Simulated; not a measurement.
# Cr2N: one candidate structure, part 3 of 3

Aim: relax Cr2N from this start, structure reported for this formula (P-31m, No. 162), and see where it ends.

DFT PBE, scalar-relativistic, plane waves, PAW. The steps go on from the part before.

### Step 4. The relaxation

Contents of input.yaml:

```yaml
crystal:
  lattice:
    - [4.7789777202, 0.0, 0.0]
    - [-2.3894888601, 4.1387161098, 0.0]
    - [0.0, 0.0, 4.3901647905]
  atoms:
    - { symbol: Cr, position: [0.3256196767, 0.0, 0.2540446742] }
    - { symbol: Cr, position: [0.0, 0.3256196767, 0.2540446742] }
    - { symbol: Cr, position: [0.6743803233, 0.6743803233, 0.2540446742] }
    - { symbol: Cr, position: [0.0, 0.6743803233, 0.7459553258] }
    - { symbol: Cr, position: [0.6743803233, 0.0, 0.7459553258] }
    - { symbol: Cr, position: [0.3256196767, 0.3256196767, 0.7459553258] }
    - { symbol: "N", position: [0.3333333333, 0.6666666667, 0.5] }
    - { symbol: "N", position: [0.6666666667, 0.3333333333, 0.5] }
    - { symbol: "N", position: [0.0, 0.0, 0.0] }
basis:
  ecutwfc: 420
kpoints:
  mp_grid: { grid: [12, 12, 8] }
hamiltonian:
  xc: pbe
scf:
  occupations: { method: gaussian, width: 0.1 }
output:
  forces: true
  stress: true
  eigenvalues: true
relax:
  adjacent_minimum: "off"
  f_tol: 0.01
  max_steps: 80
  cell: { stress_tol: 0.05 }
```

On the command line:

```bash
$ dft run input.yaml --threads 1 --pin off --max-ram 2560MiB --backend cpu --events-out ev --progress --plain --runs-dir out
```

The program printed:

```text
Warning: RAYON_NUM_THREADS=1 ignored (pool sized by the plan → 1); use --threads N
Engine: dft, x86_64-unknown-linux-gnu
Pseudopotentials: kind: paw
Pseudopotential: Cr, paw, valence charge 14, recommended cutoff 420 eV (normal), Cr.paw
Pseudopotential: N, paw, valence charge 5, recommended cutoff 420 eV (normal), N.paw
Functional definition: PBE
  parameter kappa = 0.804
  parameter beta = 0.06672455060314922
  exchange = pbe_x(kappa = kappa, mu = beta*pi^2/3)
  correlation = pbe_c(beta = beta)
Crystal: 9 atoms, lattice volume = 86.832 Å³
Basis set: ecut = 420 eV, 1689 PW (Γ), exchange–correlation on 64×64×60 points (8 copies of the dense FFT grid, shifted against one another)
Bands: 60, of which v1, the nominal top of the filled ones, is band 50 counted from 1 (49 counted from 0)
Symmetry: 12 space group operations
Space group: P-31m (ITA 162), of the structure as read, at distance tolerance 4.4e-5 Å
k-points: 131 of 1152
Non-local potential: Cr, projectors of the file, l = 0: 3, l = 1: 2, l = 2: 3, l = 3: 1
Non-local potential: N, projectors of the file, l = 0: 2, l = 1: 2, l = 2: 1
PAW form: soft (Blöchl's): semilocal exchange-correlation on the pseudo side does not see the compensation charge
PAW one-centre angular grid: Cr, 590 points (default); XC on 64 Gauss nodes
PAW one-centre angular grid: N, 110 points (default); XC on 64 Gauss nodes
Initial density: superposition of atomic densities (neutral atoms: chi_scale 0, normalization atom), corrected by the library's trained network
Initial wavefunctions: pseudopotential atomic-orbital guess
Functional: x = pbe(κ = 0.804, μ = 0.2195149727645171), c = pbe(β = 0.06672455060314922)
SCF iter   1: F=—  HF=-21422.042784 eV  |F-HF|=—  |Δ(HF+E_count)|=         —  Δρ=9.98e-3  dr2=4.99e-2  ethr=1.77e-3  ⟨swp⟩=5.2  Hψ=25565  notcnv=0
preconditioner: auto → Kerker (q_TF=auto, 2.789 Å⁻¹)  [metal: Δε(μ)=0.007 eV  Ē_g=6.213 eV  σ=0.100 eV  W_gap=0.04  n_scr=26 (ndim 8)  ℏωp=28.5 eV  f_vac=0.000  D(μ)=9.10/eV (n_scr^D=132)]
SCF iter   2: F=—  HF=-21422.032703 eV  |F-HF|=—  |Δ(HF+E_count)|=   1.01e-2  Δρ=4.78e-3  dr2=1.41e-2  ethr=5.04e-5  ⟨swp⟩=1.2  Hψ=9376  notcnv=0
SCF iter   3: F=—  HF=-21422.031225 eV  |F-HF|=—  |Δ(HF+E_count)|=   1.48e-3  Δρ=1.44e-3  dr2=1.96e-3  ethr=1.43e-5  ⟨swp⟩=2.0  Hψ=10087  notcnv=0
SCF iter   4: F=—  HF=-21422.030913 eV  |F-HF|=—  |Δ(HF+E_count)|=   3.12e-4  Δρ=5.07e-4  dr2=2.80e-4  ethr=1.98e-6  ⟨swp⟩=2.0  Hψ=10482  notcnv=0
SCF iter   5: F=—  HF=-21422.030859 eV  |F-HF|=—  |Δ(HF+E_count)|=   5.33e-5  Δρ=1.65e-4  dr2=2.81e-5  ethr=2.82e-7  ⟨swp⟩=2.0  Hψ=10741  notcnv=0
SCF iter   6: F=—  HF=-21422.030733 eV  |F-HF|=—  |Δ(HF+E_count)|=   1.26e-4  Δρ=5.00e-5  dr2=2.23e-6  ethr=2.84e-8  ⟨swp⟩=2.0  Hψ=10497  notcnv=0
SCF iter   7: F=—  HF=-21422.030733 eV  |F-HF|=—  |Δ(HF+E_count)|=   2.88e-7  Δρ=1.94e-5  dr2=2.90e-7  ethr=2.25e-9  ⟨swp⟩=2.0  Hψ=10510  notcnv=0
SCF iter   8: F=-21422.030733 eV  HF=-21422.030733 eV  |F-HF|=7.43e-9  |Δ(HF+E_count)|=   1.43e-8  Δρ=4.01e-6  dr2=1.38e-8  ethr=1.01e-10  ⟨swp⟩=8.3  Hψ=27178  notcnv=0
SCF 1 converged in 8 iterations: F = -21422.030733 eV  dr2 = 1.38e-8
relax step   1: F+E_penalty+E_count = -21422.03073274 eV  Δ(F+E_penalty+E_count) = +0.000e0 eV  max|allowed force component| = 1.973e-2 eV/Å  Δτ_max = 0.0000 Å  P = +0.102 GPa  Ω = 86.832 Å³  (8 SCF iters, dr2 threshold 1.00e-7 eV, accepted)
Crystal: 9 atoms, lattice volume = 86.844 Å³
Initial density: handed on by an earlier stage of this run
Initial wavefunctions: those handed on with the density
iter 1 solved again at ethr=8.48e-8 eV; its pass at ethr=3.10e-3 eV (dr2=8.40e-5 eV) is discarded
SCF iter   1: F=—  HF=-21422.031434 eV  |F-HF|=—  |Δ(HF+E_count)|=         —  Δρ=3.95e-4  dr2=8.88e-5  ethr=8.48e-8  ⟨swp⟩=2.9  Hψ=37401  notcnv=0
preconditioner: auto → Kerker (q_TF=auto, 2.789 Å⁻¹)  [metal: Δε(μ)=0.003 eV  Ē_g=6.208 eV  σ=0.100 eV  W_gap=0.01  n_scr=26 (ndim 8)  ℏωp=28.5 eV  f_vac=0.000  D(μ)=9.36/eV (n_scr^D=132)]
SCF iter   2: F=—  HF=-21422.031294 eV  |F-HF|=—  |Δ(HF+E_count)|=   1.39e-4  Δρ=2.18e-4  dr2=3.53e-5  ethr=8.48e-8  ⟨swp⟩=1.0  Hψ=7861  notcnv=0
SCF iter   3: F=—  HF=-21422.031286 eV  |F-HF|=—  |Δ(HF+E_count)|=   8.39e-6  Δρ=5.14e-5  dr2=3.17e-6  ethr=3.57e-8  ⟨swp⟩=2.1  Hψ=9557  notcnv=0
iter 4 did not close the SCF: its close was put off for the readings that it lacked (scf_convergence_deferred on its scf_iter line)
SCF iter   4: F=-21422.031285 eV  HF=-21422.031285 eV  |F-HF|=2.79e-7  |Δ(HF+E_count)|=   7.16e-7  Δρ=1.99e-5  dr2=3.47e-7  ethr=3.20e-9  ⟨swp⟩=2.0  Hψ=10818  notcnv=0
iter 5 did not close the SCF: its close was put off for the readings that it lacked (scf_convergence_deferred on its scf_iter line)
SCF iter   5: F=-21422.031285 eV  HF=-21422.031285 eV  |F-HF|=5.47e-8  |Δ(HF+E_count)|=   5.86e-8  Δρ=9.53e-6  dr2=6.39e-8  ethr=3.51e-10  ⟨swp⟩=2.5  Hψ=13263  notcnv=0
SCF iter   6: F=-21422.031285 eV  HF=-21422.031285 eV  |F-HF|=1.28e-9  |Δ(HF+E_count)|=   1.33e-8  Δρ=1.70e-6  dr2=2.96e-9  ethr=6.46e-11  ⟨swp⟩=1.2  Hψ=19308  notcnv=0
SCF 2 converged in 6 iterations: F = -21422.031285 eV  dr2 = 2.96e-9
relax step   2: F+E_penalty+E_count = -21422.03128520 eV  Δ(F+E_penalty+E_count) = -5.525e-4 eV  max|allowed force component| = 1.743e-2 eV/Å  Δτ_max = 0.0005 Å  P = +0.043 GPa  Ω = 86.844 Å³  energy of the carried Pulay correction = -3.008e-5 eV  (6 SCF iters, dr2 threshold 9.00e-7 eV, accepted)
Crystal: 9 atoms, lattice volume = 86.837 Å³
iter 1 solved again at ethr=1.76e-7 eV; its pass at ethr=3.10e-3 eV (dr2=1.74e-4 eV) is discarded
SCF iter   1: F=—  HF=-21422.031685 eV  |F-HF|=—  |Δ(HF+E_count)|=         —  Δρ=4.46e-4  dr2=1.75e-4  ethr=1.76e-7  ⟨swp⟩=2.1  Hψ=32575  notcnv=0
preconditioner: auto → Kerker (q_TF=auto, 2.789 Å⁻¹)  [metal: Δε(μ)=0.005 eV  Ē_g=6.206 eV  σ=0.100 eV  W_gap=0.03  n_scr=26 (ndim 8)  ℏωp=28.5 eV  f_vac=0.000  D(μ)=9.44/eV (n_scr^D=132)]
SCF iter   2: F=—  HF=-21422.031522 eV  |F-HF|=—  |Δ(HF+E_count)|=   1.63e-4  Δρ=2.44e-4  dr2=7.21e-5  ethr=1.76e-7  ⟨swp⟩=1.0  Hψ=7860  notcnv=0
SCF iter   3: F=—  HF=-21422.031502 eV  |F-HF|=—  |Δ(HF+E_count)|=   1.95e-5  Δρ=7.05e-5  dr2=1.03e-5  ethr=7.29e-8  ⟨swp⟩=2.0  Hψ=9255  notcnv=0
SCF iter   4: F=—  HF=-21422.031499 eV  |F-HF|=—  |Δ(HF+E_count)|=   2.83e-6  Δρ=3.22e-5  dr2=8.80e-7  ethr=1.04e-8  ⟨swp⟩=2.0  Hψ=11013  notcnv=0
iter 5 did not close the SCF: its close was put off for the readings that it lacked (scf_convergence_deferred on its scf_iter line)
SCF iter   5: F=-21422.031499 eV  HF=-21422.031499 eV  |F-HF|=9.98e-8  |Δ(HF+E_count)|=   1.75e-7  Δρ=1.33e-5  dr2=1.23e-7  ethr=8.89e-10  ⟨swp⟩=2.6  Hψ=14261  notcnv=0
SCF iter   6: F=-21422.031499 eV  HF=-21422.031499 eV  |F-HF|=3.25e-9  |Δ(HF+E_count)|=   2.39e-8  Δρ=3.40e-6  dr2=8.62e-9  ethr=1.24e-10  ⟨swp⟩=2.0  Hψ=25117  notcnv=0
SCF 3 converged in 6 iterations: F = -21422.031499 eV  dr2 = 8.62e-9
relax step   3: F+E_penalty+E_count = -21422.03149924 eV  Δ(F+E_penalty+E_count) = -2.140e-4 eV  max|allowed force component| = 4.402e-3 eV/Å  Δτ_max = 0.0013 Å  P = +0.018 GPa  Ω = 86.837 Å³  energy of the carried Pulay correction = -1.310e-5 eV  (6 SCF iters, dr2 threshold 2.03e-7 eV, accepted)
Initial wavefunctions: pseudopotential atomic-orbital guess (no wavefunctions were taken with the density)
iter 1 solved again at ethr=1.56e-7 eV; its pass at ethr=3.10e-3 eV (dr2=1.54e-4 eV) is discarded
SCF iter   1: F=—  HF=-21422.031527 eV  |F-HF|=—  |Δ(HF+E_count)|=         —  Δρ=2.09e-4  dr2=8.04e-7  ethr=1.56e-7  ⟨swp⟩=3.3  Hψ=45247  notcnv=0
preconditioner: auto → Kerker (q_TF=auto, 2.789 Å⁻¹)  [metal: Δε(μ)=0.004 eV  Ē_g=6.206 eV  σ=0.100 eV  W_gap=0.02  n_scr=26 (ndim 8)  ℏωp=28.5 eV  f_vac=0.000  D(μ)=9.43/eV (n_scr^D=132)]
SCF iter   2: F=—  HF=-21422.031453 eV  |F-HF|=—  |Δ(HF+E_count)|=   7.40e-5  Δρ=1.06e-4  dr2=2.11e-7  ethr=8.12e-10  ⟨swp⟩=2.0  Hψ=9403  notcnv=0
SCF iter   3: F=—  HF=-21422.031474 eV  |F-HF|=—  |Δ(HF+E_count)|=   2.08e-5  Δρ=4.75e-6  dr2=1.38e-8  ethr=2.13e-10  ⟨swp⟩=2.1  Hψ=9691  notcnv=0
SCF iter   4: F=—  HF=-21422.031474 eV  |F-HF|=—  |Δ(HF+E_count)|=  8.99e-10  Δρ=8.33e-7  dr2=4.60e-10  ethr=1.39e-11  ⟨swp⟩=2.0  Hψ=10850  notcnv=0
iter 5 did not close the SCF: its close was put off for the readings that it lacked (scf_convergence_deferred on its scf_iter line)
SCF iter   5: F=-21422.031474 eV  HF=-21422.031474 eV  |F-HF|=1.46e-11  |Δ(HF+E_count)|=  2.18e-11  Δρ=2.53e-7  dr2=5.83e-11  ethr=1.00e-12  ⟨swp⟩=2.1  Hψ=9622  notcnv=0
SCF iter   6: F=-21422.031474 eV  HF=-21422.031474 eV  |F-HF|=3.64e-12  |Δ(HF+E_count)|=  3.64e-12  Δρ=1.20e-7  dr2=9.85e-12  ethr=1.00e-12  ⟨swp⟩=3.1  Hψ=24052  notcnv=0
SCF 4 converged in 6 iterations: F = -21422.031474 eV  dr2 = 9.85e-12
relax step   4: F+E_penalty+E_count = -21422.03147410 eV  Δ(F+E_penalty+E_count) = +2.514e-5 eV  max|allowed force component| = 4.357e-3 eV/Å  Δτ_max = 0.0000 Å  P = +0.019 GPa  Ω = 86.837 Å³  stress off target by 2.79e-2 GPa  SCF on the basis re-selected at this cell (its energy is not comparable with the rows above)  (6 SCF iters)
basis re-selected at this cell: Δ(F+E_penalty+E_count) = +2.514e-5 eV, ΔP = +0.000 GPa vs the last step (what re-selecting the basis moved, of the pressure what is left beyond the Pulay correction that the steps carried, after the strain that the cell walked since its last selection, with what the two solves' SCF thresholds leave and, on support functions, any second-order correction that the steps lacked; it is no measure of the basis error at this ecutwfc). This SCF's stress stands 2.79e-2 GPa from its target on what of the cell is left free (relax.cell.stress_tol is 5.00e-2 GPa) and its largest allowed force component is 4.36e-3 eV/Å (relax.f_tol is 1.00e-2 eV/Å): within both
SCF converged after 6 iterations
Free energy (F): -21422.031474 eV
Harris-Foulkes:  -21422.031474 eV  (|F-HF|=3.64e-12)
Internal energy: -21421.984311 eV  (E = F + TS)
E sigma→0 (E₀):  -21422.007893 eV
Entropy (-TS):   -0.047163 eV (-5.240 meV/atom)
Fermi energy:    18.494205 eV
--- Per-component energies (eV) ---
  E_band       = -869.240630
  E_kinetic    = 2462.618655
  E_local      = -7963.261150  (includes V_loc(G=0)·N_el)
  E_nonlocal   = 608.878983
  E_hartree    = 3409.428762
  E_xc         = -1022.240843
  E_vxc        = -1304.022891  (∫ρ·V_xc dr)
  E_paw        = -7551.402775  (= ΣΔE_a)
  E_vpaw       = -1492.314831  (= ΣTr[D̂ρ^β])
  E_aug_tail   = 0.002796  (compensation charges beyond the density's cutoff)
  E_ewald      = -11366.008740
  E_smearing   = -0.047163  (= −TS)
  E_closure    = -0.000000  (closes the sum)
  Σ components = -21422.031474   (vs F -21422.031474, Δ=0.00e0)
--- Forces (eV/Å), atoms counted from 1 ---
  atom   1  Cr    -0.00293344     0.00000000    -0.00435736
  atom   2  Cr     0.00146672    -0.00254044    -0.00435736
  atom   3  Cr     0.00146672     0.00254044    -0.00435736
  atom   4  Cr    -0.00146672     0.00254044     0.00435736
  atom   5  Cr     0.00293344    -0.00000000     0.00435736
  atom   6  Cr    -0.00146672    -0.00254044     0.00435736
  atom   7  N     -0.00000000    -0.00000000     0.00000000
  atom   8  N      0.00000000    -0.00000000    -0.00000000
  atom   9  N     -0.00000000     0.00000000     0.00000000
  max |Σ_I F_I| component: 5.78e-18 eV/Å
--- Stress (GPa, compression-positive) ---
        0.013920       0.000000      -0.000000
       -0.000000       0.013920      -0.000000
       -0.000000      -0.000000       0.027940
  P = ⅓ Tr σ = 0.0186 GPa (0.186 kbar)
--- Band table (eV; the first three rows and the last of 131) ---
  k-point 0: bands = ["-53.6605", "-53.5656", "-53.5569", "-53.5569", "-53.5488", "-53.5488", "-25.5230", "-25.1897", "-25.1897", "-25.1728", "-25.1728", "-25.1569", "-25.1241", "-24.9683", "-24.9599", "-24.9599", "-24.9506", "-24.9506", "-24.9503", "-24.6636", "-24.6636", "-24.6513", "-24.6513", "-24.6105", "0.6576", "2.3459", "2.3793", "10.4306", "11.1367", "11.1367", "11.6000", "11.6000", "12.4001", "12.4001", "12.4503", "12.5651", "13.7080", "15.7142", "15.8679", "15.8679", "16.5583", "16.5583", "16.6208", "17.2351", "17.5422", "17.5422", "17.6397", "17.6397", "17.9282", "17.9282", "18.0617", "19.2987", "19.2987", "19.3139", "19.3139", "19.3890", "19.7278", "19.7278", "20.3174", "20.4607"]
  k-point 1: bands = ["-53.6570", "-53.5691", "-53.5566", "-53.5566", "-53.5490", "-53.5490", "-25.5062", "-25.2422", "-25.2422", "-25.1505", "-25.1373", "-25.1208", "-25.1208", "-24.9928", "-24.9928", "-24.9749", "-24.9402", "-24.9220", "-24.9220", "-24.6706", "-24.6706", "-24.6387", "-24.6387", "-24.6257", "0.7198", "2.3163", "2.3481", "10.4603", "10.9189", "10.9189", "11.8448", "11.8448", "12.3221", "12.3869", "12.3869", "12.4136", "14.0179", "15.8154", "15.9342", "15.9342", "16.5367", "16.5367", "16.5859", "17.1816", "17.3332", "17.3332", "17.8182", "17.8182", "18.0009", "18.0751", "18.0751", "19.0923", "19.0923", "19.2062", "19.4338", "19.4338", "19.7200", "19.7200", "20.4403", "20.4815"]
  k-point 2: bands = ["-53.6470", "-53.5792", "-53.5558", "-53.5558", "-53.5498", "-53.5498", "-25.4590", "-25.2933", "-25.2933", "-25.1759", "-25.1327", "-25.0719", "-25.0719", "-25.0265", "-25.0265", "-24.9931", "-24.9109", "-24.8979", "-24.8979", "-24.6771", "-24.6771", "-24.6673", "-24.6191", "-24.6191", "0.8957", "2.1382", "2.3534", "10.5483", "10.6371", "10.6371", "11.9071", "12.1611", "12.1611", "12.3291", "12.3892", "12.3892", "14.6311", "16.0817", "16.1042", "16.1042", "16.5071", "16.5071", "16.5104", "17.0526", "17.1023", "17.1023", "17.7386", "18.0334", "18.0334", "18.3563", "18.3563", "18.8106", "18.9161", "18.9161", "19.3979", "19.3979", "19.6415", "19.6415", "20.4497", "20.5771"]
  k-point 130: bands = ["-53.6072", "-53.5939", "-53.5939", "-53.5506", "-53.5461", "-53.5461", "-25.4300", "-25.2783", "-25.2783", "-25.1423", "-25.1423", "-25.1416", "-25.1007", "-25.1007", "-24.9436", "-24.9412", "-24.9412", "-24.8608", "-24.8229", "-24.7527", "-24.7527", "-24.6931", "-24.5950", "-24.5950", "1.6880", "1.8564", "1.8564", "10.5024", "10.5024", "10.5124", "11.8473", "11.9434", "11.9434", "12.8084", "12.9131", "12.9131", "15.0577", "15.0577", "15.2896", "15.3675", "15.8333", "15.8333", "16.7780", "16.7888", "16.7888", "18.3333", "18.3921", "18.3921", "18.6604", "18.7295", "18.7295", "18.7856", "18.7856", "19.1960", "19.4442", "19.4442", "19.4452", "19.5290", "20.1285", "20.1285"]
--- Relaxed structure (3 steps of the walk, 3 accepted, 1 SCFs on fresh bases) ---
  F+E_penalty+E_count = -21422.03147410 eV   max|allowed force component| = 4.357e-3 eV/Å   (the final SCF, on the basis selected at the relaxed cell)
  cell:  # Å, volume = 86.8374 Å³
    - [4.7719570425084, 0.0, 1.3856612661917579e-33]
    - [-2.3859785212542, 4.132636024580332, -1.142837329681694e-33]
    - [1.5115987078305047e-33, 5.728163524410333e-34, 4.403350887000527]
  atoms:
    - { symbol: Cr, position: [0.3258109449263033, -2.9107313683222544e-21, 0.25369724148200545] }
    - { symbol: Cr, position: [-9.794515599653794e-35, 0.3258109449263033, 0.25369724148200545] }
    - { symbol: Cr, position: [0.6741890550736968, 0.6741890550736968, 0.25369724148200545] }
    - { symbol: Cr, position: [-2.8812587664212435e-34, 0.6741890550736968, 0.7463027585179943] }
    - { symbol: Cr, position: [0.6741890550736968, -2.9107313683222548e-21, 0.7463027585179943] }
    - { symbol: Cr, position: [0.3258109449263033, 0.3258109449263033, 0.7463027585179943] }
    - { symbol: N, position: [0.3333333333333333, 0.6666666666666667, 0.4999999999999999] }
    - { symbol: N, position: [0.6666666666666667, 0.3333333333333333, 0.4999999999999999] }
    - { symbol: N, position: [-7.757283955559387e-21, -2.9107313683222548e-21, 6.86004477067846e-21] }
```

It took 3.7 min on 1 thread of Intel Xeon Platinum 8259CL at 2.50GHz (Skylake/Cascade Lake), shared host; peak memory 0.79 GiB.

Relaxation path:

```csv
step,energy from step 1 (eV/cell),largest force component (eV/Å),pressure (GPa),volume (Å³)
1,0.0000,0.0197,0.10,86.83
2,-0.0006,0.0174,0.04,86.84
3,-0.0008,0.0044,0.02,86.84
4,-0.0007,0.0044,0.02,86.84
```

Step 1 is the start. Step 4 repeats the geometry before it on a plane-wave basis chosen anew for that cell, so its energy need not be comparable with the rows above.

|  | before | after | change |
| --- | --- | --- | --- |
| a (Å) | 4.779 | 4.772 | -0.1 % |
| b (Å) | 4.779 | 4.772 | -0.1 % |
| c (Å) | 4.390 | 4.403 | +0.3 % |
| volume (Å³/atom) | 9.65 | 9.65 | 0.0 % |
| shortest distance (Å) | 1.915 | 1.914 | 0.0 % |
| space group (0.01 Å) | P-31m | P-31m | same |

Forces and stress were held to the start's 12 operations: a distortion of lower symmetry was not tested.

### Step 5. Changed: mp_grid.grid [6, 6, 4], preconditioner ldos

Contents of input.yaml:

```yaml
crystal:
  lattice:
    - [4.7719570425, 0.0, 0.0]
    - [-2.3859785213, 4.1326360246, 0.0]
    - [0.0, 0.0, 4.403350887]
  atoms:
    - { symbol: Cr, position: [0.3258109449, 0.0, 0.2536972415] }
    - { symbol: Cr, position: [0.0, 0.3258109449, 0.2536972415] }
    - { symbol: Cr, position: [0.6741890551, 0.6741890551, 0.2536972415] }
    - { symbol: Cr, position: [0.0, 0.6741890551, 0.7463027585] }
    - { symbol: Cr, position: [0.6741890551, 0.0, 0.7463027585] }
    - { symbol: Cr, position: [0.3258109449, 0.3258109449, 0.7463027585] }
    - { symbol: "N", position: [0.3333333333, 0.6666666667, 0.5] }
    - { symbol: "N", position: [0.6666666667, 0.3333333333, 0.5] }
    - { symbol: "N", position: [0.0, 0.0, 0.0] }
basis:
  ecutwfc: 420
kpoints:
  mp_grid: { grid: [6, 6, 4] }
hamiltonian:
  xc: pbe
scf:
  occupations: { method: gaussian, width: 0.1 }
  mixing: { preconditioner: ldos }
output:
  forces: true
  eigenvalues: true
  stress: true
```

On the command line:

```bash
$ dft run input.yaml --threads 1 --pin off --max-ram 2560MiB --backend cpu --events-out ev --progress --plain --runs-dir out
```

The program printed, shortened:

```text
Warning: RAYON_NUM_THREADS=1 ignored (pool sized by the plan → 1); use --threads N
[...]
[... 4 set-up lines as earlier in the session ...]
[...]
Crystal: 9 atoms, lattice volume = 86.837 Å³
[...]
  atom   5  Cr     0.00586831     0.00000000    -0.02234112
  atom   6  Cr    -0.00293415    -0.00508210    -0.02234112
  atom   7  N     -0.00000000     0.00000000     0.00000000
  atom   8  N      0.00000000    -0.00000000    -0.00000000
[...]
--- Stress (GPa, compression-positive) ---
        0.320719      -0.000000       0.000000
       -0.000000       0.320719      -0.000000
        0.000000      -0.000000      -0.636072
  P = ⅓ Tr σ = 0.0018 GPa (0.018 kbar)
--- Band table (eV; the first three rows and the last of 24) ---
[...]
```

Wall time 11 s (1 thread of Intel Xeon Platinum 8259CL at 2.50GHz (Skylake/Cascade Lake), shared host); peak memory 0.44 GiB.

```csv
run,ending,energy change,pressure (GPa),gap (eV),force (eV/Å),cycles,time
step 4,converged,0,0.0,0.00,0.01,-,3.7 min
variant,converged,-0.6 meV/atom,0.0,0.00,0.02,7,11 s
```

Sampling errors of the energy have no fixed sign.

### Step 6. Results

This closing draws on all 3 parts. Changes of volume or cell count from the first structure of part 1.

Formation energies count from the elements, computed with the same settings in runs not shown here.

```
                          quantity                                                                       value
                              cell  a = 4.772 Å, b = 4.772 Å, c = 4.403 Å, α = 90.00°, β = 90.00°, γ = 120.00°
                       space group                                                             P-31m (No. 162)
                            volume                                                                9.65 Å³/atom
                   gap on the mesh                                                                none (metal)
formation energy from the elements                                                              -0.386 eV/atom
```

**Reading.** The space group stayed P-31m, and from the first guess the volume went from 9.97 to 9.65 Å³/atom. With -0.39 eV/atom it lies under the elements, which doesn't yet make it stable against other compounds of them. A spin-polarised run here lost its starting moments, which speaks against magnetism, though one start doesn't rule it out.
